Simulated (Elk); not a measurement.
## MoPd: equation of state with LDA

MoPd:

```xyz
2
Lattice="2.7939 0.0000 0.0000 -1.3969 2.4196 0.0000 0.0000 0.0000 4.5664" Properties=species:S:1:pos:R:3 pbc="T T T"
Pd    0.0000    1.6131    0.0000
Mo    1.3969    0.8065    2.2832
```

The cell comes from a database or a generator and needn't be the stable form of this composition.

```
Program             : Elk 11.2.3 (patched build)
Task                : equation of state
Functional          : LDA
Potentials or basis : APW+lo converged
rgkmax              : 10
k mesh              : 11 × 11 × 6
Occupations         : fermi-dirac, width 0.05 eV
Spin                : no spin polarisation
```

```yaml
Equilibrium_volume: "14.44 Å³/atom (rough: see the caveat)"
Bulk_modulus_at_fixed_shape_and_positions: 271 GPa (rough)
```

Energy against volume, from the lowest point:
```
volume (Å³/atom)  energy (meV/atom)
          14.508               0.00
          14.817               7.81
          15.126              25.18
          15.434              51.05
          15.743              84.37
          16.052             124.31
          16.361             170.03
```

All runs of the series together: 30 min on 2 threads of Arm Neoverse V1, with other jobs on the host.

Caveat: the minimum lies near or beyond the end of the volumes run; the cell was scaled at fixed shape and fractional positions, which overstates the stiffness of a crystal with free parameters, most of all of layers and chains.
